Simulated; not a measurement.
# K2NaCrF6: a trial structure relaxed, part 2 of 2

Where does K2NaCrF6 go from the start given, structure reported for this formula (Fm-3m, No. 225)?

DFT PBE, scalar-relativistic, plane waves, PAW. Earlier steps stand in the parts before.

### Step 4. Relaxing cell and atoms

Contents of input.yaml:

```yaml
crystal:
  lattice:
    - [0.0, 4.1924866409, 4.1924866409]
    - [4.1924866409, 0.0, 4.1924866409]
    - [4.1924866409, 4.1924866409, 0.0]
  atoms:
    - { symbol: K, position: [0.25, 0.25, 0.25] }
    - { symbol: K, position: [0.75, 0.75, 0.75] }
    - { symbol: Na, position: [0.5, 0.5, 0.5] }
    - { symbol: Cr, position: [0.0, 0.0, 0.0], spin: 2.6 }
    - { symbol: F, position: [0.7701629145, 0.2298370855, 0.2298370855] }
    - { symbol: F, position: [0.2298370855, 0.7701629145, 0.2298370855] }
    - { symbol: F, position: [0.2298370855, 0.7701629145, 0.7701629145] }
    - { symbol: F, position: [0.7701629145, 0.2298370855, 0.7701629145] }
    - { symbol: F, position: [0.2298370855, 0.2298370855, 0.7701629145] }
    - { symbol: F, position: [0.7701629145, 0.7701629145, 0.2298370855] }
basis:
  ecutwfc: 420
kpoints:
  mp_grid: { grid: [6, 6, 6] }
hamiltonian:
  xc: pbe
scf:
  occupations: { method: gaussian, width: 0.02 }
output:
  forces: true
  stress: true
  eigenvalues: true
  populations: true
magnetization:
  spin_polarized: true
relax:
  adjacent_minimum: "off"
  f_tol: 0.01
  max_steps: 80
  cell: { stress_tol: 0.05 }
```

The run is started by

```console
dft run input.yaml --threads 1 --pin off --max-ram 2560MiB --backend cpu --events-out ev --progress --plain --runs-dir out
```

The program printed:

```text
Warning: RAYON_NUM_THREADS=1 ignored (pool sized by the plan → 1); use --threads N
Engine: dft, x86_64-unknown-linux-gnu
Pseudopotentials: kind: paw
Pseudopotential: K, paw, valence charge 9, recommended cutoff 420 eV (normal), K.paw
Pseudopotential: Na, paw, valence charge 9, recommended cutoff 420 eV (normal), Na.paw
Pseudopotential: Cr, paw, valence charge 14, recommended cutoff 420 eV (normal), Cr.paw
Pseudopotential: F, paw, valence charge 7, recommended cutoff 420 eV (normal), F.paw
Functional definition: PBE
  parameter kappa = 0.804
  parameter beta = 0.06672455060314922
  exchange = pbe_x(kappa = kappa, mu = beta*pi^2/3)
  correlation = pbe_c(beta = beta)
Crystal: 10 atoms, lattice volume = 147.382 Å³
Basis set: ecut = 420 eV, 2891 PW (Γ), exchange–correlation on 80×80×80 points (8 copies of the dense FFT grid, shifted against one another)
Bands: 53, of which v1, the nominal top of the filled ones, is band 42 counted from 1 (41 counted from 0)
Symmetry: 48 space group operations
Space group: Fm-3m (ITA 225), of the structure as read, at distance tolerance 5.3e-5 Å
Magnetic group: BNS 225.116 (UNI 1618), of the structure as read, at distance tolerance 5.3e-5 Å
k-points: 16 of 216
Non-local potential: K, projectors of the file, l = 0: 3, l = 1: 2, l = 2: 2
Non-local potential: Na, projectors of the file, l = 0: 3, l = 1: 2, l = 2: 1
Non-local potential: Cr, projectors of the file, l = 0: 3, l = 1: 2, l = 2: 3, l = 3: 1
Non-local potential: F, projectors of the file, l = 0: 2, l = 1: 2, l = 2: 1
PAW form: soft (Blöchl's): semilocal exchange-correlation on the pseudo side does not see the compensation charge
PAW one-centre angular grid: K, 110 points (default); XC on 64 Gauss nodes
PAW one-centre angular grid: Na, 110 points (default); XC on 64 Gauss nodes
PAW one-centre angular grid: Cr, 590 points (default); XC on 64 Gauss nodes
PAW one-centre angular grid: F, 110 points (default); XC on 64 Gauss nodes
Initial density: superposition of atomic densities (chi_scale 0.1, normalization cell, long waves kept (reshape's long-wave potential 0.01 eV rms))
Starting moments: Σ|m| = 2.6 μB on 1 of 10 sites
Initial wavefunctions: pseudopotential atomic-orbital guess
Functional: x = pbe(κ = 0.804, μ = 0.2195149727645171), c = pbe(β = 0.06672455060314922)
SCF iter   1: F=—  HF=-12810.492019 eV  |F-HF|=—  |Δ(HF+E_count)|=         —  Δρ=8.95e-2 (↑8.95e-2 ↓7.45e-2)  dr2=2.97e1  dr2_m=8.62e-1  M=3.000 μB ∫|m|=3.131 μB  β_m=0.30  ethr=3.10e-3  ⟨swp⟩=8.1  Hψ=6977  notcnv=0  defer=2
Mixer restart at iter 1: flushing history
preconditioner: auto → Resta (q_TF=auto, 2.479 Å⁻¹)  ε∞=4.2  [insulator: Δε(μ)=1.462 eV  Ē_g=13.550 eV  σ=0.020 eV  W_gap=1.00  n_scr=26 (ndim 8)  ℏωp=24.3 eV  f_vac=0.003  D(μ)=0.00/eV (n_scr^D=0)  ε∞_Penn≈4.2]
spin=Collinear: Resta preconditioning applied to the charge; magnetization (m = ρ↑ − ρ↓) channel mixes plain (no charge-response kernel on spin).
SCF iter   2: F=—  HF=-12803.435598 eV  |F-HF|=—  |Δ(HF+E_count)|=    7.06e0  Δρ=3.52e-2 (↑3.52e-2 ↓2.89e-2)  dr2=5.15e0  dr2_m=3.89e-1  M=3.000 μB ∫|m|=3.095 μB  β_m=0.37  ethr=3.10e-3  ⟨swp⟩=3.1  Hψ=3689  notcnv=0  defer=165
SCF iter   3: F=—  HF=-12802.051107 eV  |F-HF|=—  |Δ(HF+E_count)|=    1.38e0  Δρ=1.73e-2 (↑1.73e-2 ↓1.51e-2)  dr2=1.46e0  dr2_m=1.28e-1  M=3.000 μB ∫|m|=3.106 μB  β_m=0.62  ethr=3.10e-3  ⟨swp⟩=2.6  Hψ=3274  notcnv=0  defer=169
SCF iter   4: F=—  HF=-12801.662848 eV  |F-HF|=—  |Δ(HF+E_count)|=   3.88e-1  Δρ=4.48e-3 (↑3.98e-3 ↓4.48e-3)  dr2=1.28e-1  dr2_m=3.34e-4  M=3.000 μB ∫|m|=3.132 μB  β_m=0.70  ethr=1.76e-3  ⟨swp⟩=3.4  Hψ=3343  notcnv=0  defer=165
SCF iter   5: F=—  HF=-12801.643932 eV  |F-HF|=—  |Δ(HF+E_count)|=         —  Δρ=1.95e-3 (↑1.95e-3 ↓1.59e-3)  dr2=1.18e-2  dr2_m=2.86e-4  M=3.000 μB ∫|m|=3.144 μB  β_m=0.70  ethr=1.54e-4  ⟨swp⟩=3.3  Hψ=3052  notcnv=0  defer=163
Mixer restart at iter 5: flushing history
SCF iter   6: F=—  HF=-12801.647384 eV  |F-HF|=—  |Δ(HF+E_count)|=   3.45e-3  Δρ=7.02e-4 (↑7.02e-4 ↓6.46e-4)  dr2=2.35e-3  dr2_m=1.86e-5  M=3.000 μB ∫|m|=3.144 μB  β_m=0.77  ethr=1.42e-5  ⟨swp⟩=2.0  Hψ=3369  notcnv=0  defer=167
SCF iter   7: F=—  HF=-12801.648912 eV  |F-HF|=—  |Δ(HF+E_count)|=   1.53e-3  Δρ=4.25e-4 (↑4.25e-4 ↓3.82e-4)  dr2=7.78e-4  dr2_m=3.99e-6  M=3.000 μB ∫|m|=3.145 μB  β_m=0.84  ethr=2.83e-6  ⟨swp⟩=2.0  Hψ=2873  notcnv=0  defer=167
SCF iter   8: F=—  HF=-12801.649195 eV  |F-HF|=—  |Δ(HF+E_count)|=   2.82e-4  Δρ=7.85e-5 (↑7.85e-5 ↓4.63e-5)  dr2=1.05e-5  dr2_m=7.86e-7  M=3.000 μB ∫|m|=3.145 μB  β_m=0.88  ethr=9.38e-7  ⟨swp⟩=2.0  Hψ=3151  notcnv=0  defer=167
SCF iter   9: F=—  HF=-12801.649280 eV  |F-HF|=—  |Δ(HF+E_count)|=   8.53e-5  Δρ=2.49e-5 (↑2.49e-5 ↓2.09e-5)  dr2=2.41e-6  dr2_m=2.44e-8  M=3.000 μB ∫|m|=3.145 μB  β_m=0.94  ethr=1.27e-8  ⟨swp⟩=2.0  Hψ=2943  notcnv=0  defer=167
SCF iter  10: F=—  HF=-12801.649282 eV  |F-HF|=—  |Δ(HF+E_count)|=   2.23e-6  Δρ=1.09e-5 (↑1.09e-5 ↓6.94e-6)  dr2=3.65e-7  dr2_m=9.69e-9  M=3.000 μB ∫|m|=3.145 μB  β_m=0.87  ethr=2.91e-9  ⟨swp⟩=2.0  Hψ=2902  notcnv=0  defer=167
SCF iter  11: F=—  HF=-12801.649282 eV  |F-HF|=—  |Δ(HF+E_count)|=   6.08e-8  Δρ=4.60e-6 (↑4.60e-6 ↓4.10e-6)  dr2=7.78e-8  dr2_m=3.11e-10  M=3.000 μB ∫|m|=3.145 μB  β_m=0.75  ethr=4.39e-10  ⟨swp⟩=2.0  Hψ=2995  notcnv=0  defer=167
SCF iter  12: F=-12801.649282 eV  HF=-12801.649282 eV  |F-HF|=7.54e-9  |Δ(HF+E_count)|=   1.32e-8  Δρ=9.74e-7 (↑9.74e-7 ↓8.06e-7)  dr2=5.97e-9  dr2_m=3.61e-11  M=3.000 μB ∫|m|=3.145 μB  ethr=9.37e-11  ⟨swp⟩=11.0  Hψ=7801  notcnv=0
SCF 1 converged in 12 iterations: F = -12801.649282 eV  dr2 = 5.97e-9
relax step   1: F+E_penalty+E_count = -12801.64928225 eV  Δ(F+E_penalty+E_count) = +0.000e0 eV  max|allowed force component| = 1.324e-2 eV/Å  Δτ_max = 0.0000 Å  P = +0.384 GPa  Ω = 147.382 Å³  (12 SCF iters, dr2 threshold 1.00e-7 eV, accepted)
[... 14 lines left out ...]
relax step   2: F+E_penalty+E_count = -12801.64838135 eV  Δ(F+E_penalty+E_count) = +9.009e-4 eV  max|allowed force component| = 2.964e-3 eV/Å  Δτ_max = 0.0012 Å  P = +0.148 GPa  Ω = 147.996 Å³  energy of the carried Pulay correction = -1.862e-3 eV  (6 SCF iters, dr2 threshold 3.69e-7 eV, accepted)
[... 11 lines left out ...]
relax step   3: F+E_penalty+E_count = -12801.64731129 eV  Δ(F+E_penalty+E_count) = +1.070e-3 eV  max|allowed force component| = 2.232e-4 eV/Å  Δτ_max = 0.0010 Å  P = +0.001 GPa  Ω = 148.411 Å³  energy of the carried Pulay correction = -3.117e-3 eV  (6 SCF iters, dr2 threshold 5.48e-8 eV, accepted)
[... 11 lines left out ...]
relax step   4: F+E_penalty+E_count = -12801.65076479 eV  Δ(F+E_penalty+E_count) = -3.454e-3 eV  max|allowed force component| = 1.865e-4 eV/Å  Δτ_max = 0.0000 Å  P = +0.049 GPa  Ω = 148.411 Å³  stress off target by 4.93e-2 GPa  SCF on the basis re-selected at this cell (its energy is not comparable with the rows above)  (6 SCF iters)
basis re-selected at this cell: Δ(F+E_penalty+E_count) = -3.454e-3 eV, ΔP = +0.049 GPa vs the last step (what re-selecting the basis moved, of the pressure what is left beyond the Pulay correction that the steps carried, after the strain that the cell walked since its last selection, with what the two solves' SCF thresholds leave and, on support functions, any second-order correction that the steps lacked; it is no measure of the basis error at this ecutwfc). This SCF's stress stands 4.93e-2 GPa from its target on what of the cell is left free (relax.cell.stress_tol is 5.00e-2 GPa) and its largest allowed force component is 1.86e-4 eV/Å (relax.f_tol is 1.00e-2 eV/Å): within both
SCF converged after 6 iterations
Magnetization: 3.0000 μB (43.0000 up, 40.0000 down)
Absolute magnetization: 3.1554 μB (∫|ρ↑−ρ↓|, with the PAW one-centre terms)
Spin contamination: 0.0119 ħ² per cell (⟨S²⟩ above its minimum at these occupations)
Per-site moments (μB) at R_I (Å): [(0.0004912452525871588, 1.2277533303129224), (0.0004912452525872516, 1.2277533303129224), (-0.000918843083006978, 0.9375040337551143), (2.3699608336530216, 0.7959123554925289), (0.017606886476057793, 0.7959123554925289), (0.017606886476057713, 0.7959123554925289), (0.017606886476057765, 0.7959123554925289), (0.01760688647605783, 0.7959123554925289), (0.017606886476057893, 0.7959123554925289), (0.01760688647605783, 0.7959123554925289)]
Free energy (F): -12801.650765 eV
Harris-Foulkes:  -12801.650765 eV  (|F-HF|=4.73e-11)
Internal energy: -12801.650765 eV  (E = F + TS)
E sigma→0 (E₀):  -12801.650765 eV
Fermi energy:    5.916687 eV
--- Per-component energies (eV) ---
  E_band       = -928.497087
  E_kinetic    = 2208.509164
  E_local      = -8277.602044  (includes V_loc(G=0)·N_el)
  E_nonlocal   = 661.195996
  E_hartree    = 3191.607536
  E_xc         = -928.930149
  E_vxc        = -1172.847586  (∫ρ·V_xc dr)
  E_paw        = -4224.688494  (= ΣΔE_a)
  E_vpaw       = -730.980927  (= ΣTr[D̂ρ^β])
  E_aug_tail   = 0.012754  (compensation charges beyond the density's cutoff)
  E_ewald      = -5431.755529
  E_smearing   = -0.000000  (= −TS)
  E_closure    = -0.000000  (closes the sum)
  Σ components = -12801.650765   (vs F -12801.650765, Δ=0.00e0)
--- Forces (eV/Å), atoms counted from 1 ---
  atom   1  K     -0.00000000    -0.00000000    -0.00000000
  atom   2  K      0.00000000     0.00000000     0.00000000
  atom   3  Na     0.00000000    -0.00000000    -0.00000000
  atom   4  Cr    -0.00000000     0.00000000     0.00000000
  atom   5  F     -0.00018650     0.00000000     0.00000000
  atom   6  F      0.00000000    -0.00018650     0.00000000
  atom   7  F      0.00018650    -0.00000000    -0.00000000
  atom   8  F      0.00000000     0.00018650    -0.00000000
  atom   9  F     -0.00000000     0.00000000    -0.00018650
  atom  10  F      0.00000000    -0.00000000     0.00018650
  max |Σ_I F_I| component: 4.16e-19 eV/Å
--- Stress (GPa, compression-positive) ---
        0.049258      -0.000000      -0.000000
       -0.000000       0.049258      -0.000000
       -0.000000      -0.000000       0.049258
  P = ⅓ Tr σ = 0.0493 GPa (0.493 kbar)
--- Band table (eV; the first three rows and the last of 32) ---
  k-point 0 ↑: bands = ["-67.9703", "-45.2871", "-39.3211", "-39.3211", "-39.3211", "-24.2855", "-24.2597", "-18.2473", "-17.9515", "-17.9515", "-17.9515", "-17.7955", "-17.7955", "-17.0440", "-17.0440", "-17.0440", "-7.8572", "-7.8572", "-7.8572", "-7.7508", "-7.7508", "-7.7508", "-1.3422", "-0.5443", "-0.5443", "-0.3846", "-0.3846", "-0.3846", "-0.1766", "-0.1766", "-0.1766", "1.1022", "1.1022", "1.1022", "1.3100", "1.3100", "1.3100", "1.6468", "1.6468", "1.6468", "4.6051", "4.6051", "4.6051", "7.4518", "7.4518", "8.6656", "11.6453", "11.6453", "12.0615", "12.0615", "12.0615", "13.7939", "13.7939"]
[... 3 lines left out ...]
--- Relaxed structure (3 steps of the walk, 3 accepted, 1 SCFs on fresh bases) ---
  F+E_penalty+E_count = -12801.65076479 eV   max|allowed force component| = 1.865e-4 eV/Å   (the final SCF, on the basis selected at the relaxed cell)
  cell:  # Å, volume = 148.4113 Å³
    - [-3.948913325494082e-34, 4.202221549691256, 4.202221549691256]
    - [4.202221549691256, -1.6559959106910665e-34, 4.202221549691256]
    - [4.202221549691256, 4.202221549691256, -3.8215290246716924e-35]
  atoms:
    - { symbol: K, position: [0.25, 0.25, 0.25] }
    - { symbol: K, position: [0.75, 0.75, 0.75] }
    - { symbol: Na, position: [0.5, 0.5, 0.5] }
    - { symbol: Cr, position: [-3.6204839072638375e-20, -5.1721198675197215e-21, 2.0688479470079082e-20] }
    - { symbol: F, position: [0.7704208981668912, 0.22957910183310876, 0.2295791018331088] }
    - { symbol: F, position: [0.22957910183310876, 0.7704208981668912, 0.2295791018331088] }
    - { symbol: F, position: [0.2295791018331088, 0.7704208981668912, 0.7704208981668912] }
    - { symbol: F, position: [0.7704208981668912, 0.2295791018331088, 0.7704208981668912] }
    - { symbol: F, position: [0.22957910183310876, 0.22957910183310876, 0.7704208981668912] }
    - { symbol: F, position: [0.7704208981668912, 0.7704208981668912, 0.2295791018331088] }
--- Löwdin populations: 10 sites ---
  site symbol       q [e]    m [muB]
     0      K      8.1574     0.0113
     1      K      8.1574     0.0113
     2     Na      8.2026    -0.0002
     3     Cr     12.5063     2.7339
     4      F      7.6105     0.0273
     5      F      7.6105     0.0273
     6      F      7.6105     0.0273
     7      F      7.6105     0.0273
     8      F      7.6105     0.0273
     9      F      7.6105     0.0273
  spilling = 0.003776 (of n_electrons = 83.000000)
```

Run time: 52 s. Hardware: 1 thread of Intel Xeon Platinum 8124M at 3.00GHz (Skylake/Cascade Lake), shared host; peak memory 0.61 GiB.

Step by step:

```
step  energy from step 1 (eV/cell)  largest force component (eV/Å)  pressure (GPa)  volume (Å³)
   1                        0.0000                          0.0132            0.38       147.38
   2                        0.0009                          0.0030            0.15       148.00
   3                        0.0020                          0.0002            0.00       148.41
   4                       -0.0015                          0.0002            0.05       148.41
```

Step 1 is the start. Step 4 repeats the geometry before it on a plane-wave basis chosen anew for that cell, so its energy need not be comparable with the rows above.

Lengths and angles in the start's conventional setting:

|  | before | after | change |
| --- | --- | --- | --- |
| a (Å) | 8.385 | 8.404 | +0.2 % |
| b (Å) | 8.385 | 8.404 | +0.2 % |
| c (Å) | 8.385 | 8.404 | +0.2 % |
| volume (Å³/atom) | 14.74 | 14.84 | +0.7 % |
| shortest distance (Å) | 1.927 | 1.929 | +0.1 % |
| space group (0.01 Å) | Fm-3m | Fm-3m | same |

Forces and stress were held to the start's 48 operations: a distortion of lower symmetry was not tested.

Site by site:

| atom | moment in the atom's sphere (μB) | Löwdin electrons |
| --- | --- | --- |
| K1 | 0.00 | 8.16 |
| K2 | 0.00 | 8.16 |
| Na3 | 0.00 | 8.20 |
| Cr4 | 2.37 | 12.51 |
| F5 | 0.02 | 7.61 |
| F6 | 0.02 | 7.61 |
| F7 | 0.02 | 7.61 |
| F8 | 0.02 | 7.61 |
| F9 | 0.02 | 7.61 |
| F10 | 0.02 | 7.61 |

The Löwdin counts miss 0.31 of the 83 electrons, which the atomic orbitals do not span, so they are no charges.

### Step 5. Results

This closing draws on all 2 parts. Changes of volume or cell count from the first structure of part 1.

Formation energies count from the elements, computed with the same settings in runs not shown here.

| quantity | value |
| --- | --- |
| cell (conventional) | a = 8.404 Å, b = 8.404 Å, c = 8.404 Å, α = 90.00°, β = 90.00°, γ = 90.00° |
| space group | Fm-3m (No. 225) |
| volume | 14.84 Å³/atom |
| gap on the mesh | 2.36 eV |
| formation energy from the elements | -2.836 eV/atom |
| largest moment | 2.37 μB |

In words: The space group stayed Fm-3m, and from the first guess the volume went from 14.17 to 14.84 Å³/atom. With -2.84 eV/atom it lies under the elements, which doesn't yet make it stable against other compounds of them.

The gaps are Kohn-Sham values of a semilocal functional, not quasiparticle or optical gaps. Such gaps usually fall short of the measured ones.
